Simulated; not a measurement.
**Molecular dynamics of Mo$_{4}$F$_{23}$, charge +1**

Input:

```yaml
accuracy: low
crystal:
  lattice:
    - [9.559, 0.0, 0.0]
    - [0.0, 8.668, 0.0]
    - [0.0, 0.0, 5.015]
  atoms:
    - { symbol: Mo, position: [0.13562717, 0.28860926, 0.1524629] }
    - { symbol: Mo, position: [0.36762211, 0.7312055, 0.60544004] }
    - { symbol: Mo, position: [0.63423948, 0.21800915, 0.47639078] }
    - { symbol: Mo, position: [0.84017473, 0.75818456, 0.94726123] }
    - { symbol: F, position: [0.10405827, 0.23250705, 0.80909502] }
    - { symbol: F, position: [0.49408457, 0.72389636, 0.3460206] }
    - { symbol: F, position: [0.47588084, 0.19215221, 0.69277818] }
    - { symbol: F, position: [0.92772267, 0.78126145, 0.28465942] }
    - { symbol: F, position: [0.28926384, 0.1965055, 0.25631457] }
    - { symbol: F, position: [0.22093584, 0.76684529, 0.84160929] }
    - { symbol: F, position: [0.77096288, 0.24270915, 0.20030114] }
    - { symbol: F, position: [0.74861574, 0.73231182, 0.63483518] }
    - { symbol: F, position: [0.04853933, 0.09895331, 0.18886675] }
    - { symbol: F, position: [0.45499894, 0.90288874, 0.71326681] }
    - { symbol: F, position: [0.562336, 0.39966137, 0.33416314] }
    - { symbol: F, position: [0.98164084, 0.62144776, 0.84128176] }
    - { symbol: F, position: [0.94365564, 0.91199912, 0.76745422] }
    - { symbol: F, position: [0.52982115, 0.10890318, 0.25508266] }
    - { symbol: F, position: [0.48449306, 0.63678759, 0.84458213] }
    - { symbol: F, position: [0.03030483, 0.39100321, 0.37733671] }
    - { symbol: F, position: [0.2716136, 0.86902821, 0.38250815] }
    - { symbol: F, position: [0.74056091, 0.33547468, 0.71068166] }
    - { symbol: F, position: [0.73341004, 0.5977784, 0.07830062] }
    - { symbol: F, position: [0.70673894, 0.90241427, 0.03724928] }
    - { symbol: F, position: [0.7248681, 0.04808579, 0.59994647] }
    - { symbol: F, position: [0.27705175, 0.53590371, 0.51600872] }
    - { symbol: F, position: [0.23175444, 0.44748508, 1.01203984] }
total_charge: 1
basis:
  ecutwfc: 420.0
kpoints:
  mp_grid: { grid: [1, 1, 2] }
hamiltonian:
  xc: pbe
scf:
  occupations: { method: fermi_dirac, width: 0.05 }
  lower_state_search: "off"
md:
  timestep: 2
  n_steps: 180
  ensemble: nvt_langevin
  temperature: 650.0
  initial_velocities: maxwell_boltzmann
  seed: 456263
  friction: 0.01
```

Launched with:

```bash
$ dft run input.yaml --threads 1 --pin off --max-ram 3072MiB --backend cpu --events-out ev --progress --plain --runs-dir out
```

It goes on from the last frame of an earlier run, with new velocities.

Output, in part (step lines):

```
md step     0: t =     0.00 fs  T =   625.9 K  F+E_penalty+E_count = -38420.59525886 eV  E_kin = 2.184494 eV  (13 SCF iters)
md step     1: t =     2.00 fs  T =   652.1 K  F+E_penalty+E_count = -38420.65296084 eV  E_kin = 2.275799 eV  (12 SCF iters)
md step     2: t =     4.00 fs  T =   633.6 K  F+E_penalty+E_count = -38420.65298189 eV  E_kin = 2.211318 eV  (11 SCF iters)
md step     3: t =     6.00 fs  T =   548.0 K  F+E_penalty+E_count = -38420.61276645 eV  E_kin = 1.912486 eV  (12 SCF iters)
md step     4: t =     8.00 fs  T =   514.6 K  F+E_penalty+E_count = -38420.53683209 eV  E_kin = 1.796035 eV  (11 SCF iters)
md step     5: t =    10.00 fs  T =   496.1 K  F+E_penalty+E_count = -38420.45718696 eV  E_kin = 1.731531 eV  (9 SCF iters)
md step     6: t =    12.00 fs  T =   479.1 K  F+E_penalty+E_count = -38420.41536699 eV  E_kin = 1.672204 eV  (9 SCF iters)
md step     7: t =    14.00 fs  T =   505.2 K  F+E_penalty+E_count = -38420.41601141 eV  E_kin = 1.763115 eV  (9 SCF iters)
[... lines left out ...]
md step   180: t =   360.00 fs  T =   634.0 K  F+E_penalty+E_count = -38420.60824200 eV  E_kin = 2.212551 eV  (11 SCF iters)
```

The steps, from the saved trajectory:

| time (fs) | T (K) | potential energy less start (eV) |
| --- | --- | --- |
| 0.0 | 626 | 0.000 |
| 12.0 | 479 | 0.180 |
| 24.0 | 554 | 0.091 |
| 36.0 | 512 | 0.229 |
| 48.0 | 519 | 0.185 |
| 60.0 | 575 | 0.111 |
| 72.0 | 432 | 0.242 |
| 84.0 | 472 | 0.008 |
| 96.0 | 564 | -0.024 |
| 108.0 | 594 | -0.013 |
| 120.0 | 521 | 0.358 |
| 132.0 | 607 | -0.029 |
| 144.0 | 513 | 0.325 |
| 156.0 | 558 | 0.156 |
| 168.0 | 660 | 0.288 |
| 180.0 | 681 | 0.309 |
| 192.0 | 649 | 0.322 |
| 204.0 | 509 | 0.662 |
| 216.0 | 742 | -0.190 |
| 228.0 | 775 | 0.352 |
| 240.0 | 648 | 0.605 |
| 252.0 | 616 | 0.519 |
| 264.0 | 610 | 0.647 |
| 276.0 | 692 | 0.119 |
| 288.0 | 490 | 0.747 |
| 300.0 | 635 | 0.405 |
| 312.0 | 707 | 0.549 |
| 324.0 | 612 | 0.630 |
| 336.0 | 702 | 0.118 |
| 348.0 | 619 | 0.593 |
| 360.0 | 634 | -0.013 |

All steps were run. A run of 0.36 ps of so small a system gives no equilibrium averages. Limits of this set-up: coarse k mesh, low accuracy level, charged cell in a uniform background, uncorrected.

Mean squared displacements from the first frame to the last, about the centre of mass: Mo 0.10 Å², F 0.29 Å².

Last frame:

```xyz
27
Lattice="9.5590 0.0000 0.0000 0.0000 8.6680 0.0000 0.0000 0.0000 5.0150" Properties=species:S:1:pos:R:3
Mo 0.762 2.467 0.948
Mo 3.241 6.533 3.528
Mo 5.921 1.955 2.553
Mo 7.943 6.171 5.044
F 0.042 2.087 4.360
F 4.469 6.834 2.222
F 4.790 2.251 4.102
F 9.175 6.444 1.321
F 2.121 1.679 1.646
F 1.665 6.372 4.730
F 6.987 1.976 0.906
F 6.686 5.905 3.750
F -0.183 1.114 1.742
F 3.789 8.126 4.360
F 5.057 3.457 2.033
F 9.116 4.886 4.434
F 8.739 7.366 4.022
F 4.838 0.821 1.636
F 4.267 5.524 4.743
F 0.140 3.857 1.911
F 2.243 7.551 2.456
F 7.316 2.998 3.188
F 7.026 4.990 1.053
F 7.115 7.575 0.811
F 6.541 0.365 3.204
F 2.736 4.935 2.732
F 2.043 3.552 5.187
```

Time of the run: 25 min on 1 thread of Arm Neoverse V1, with other jobs on the host, peak memory 0.7 GiB.
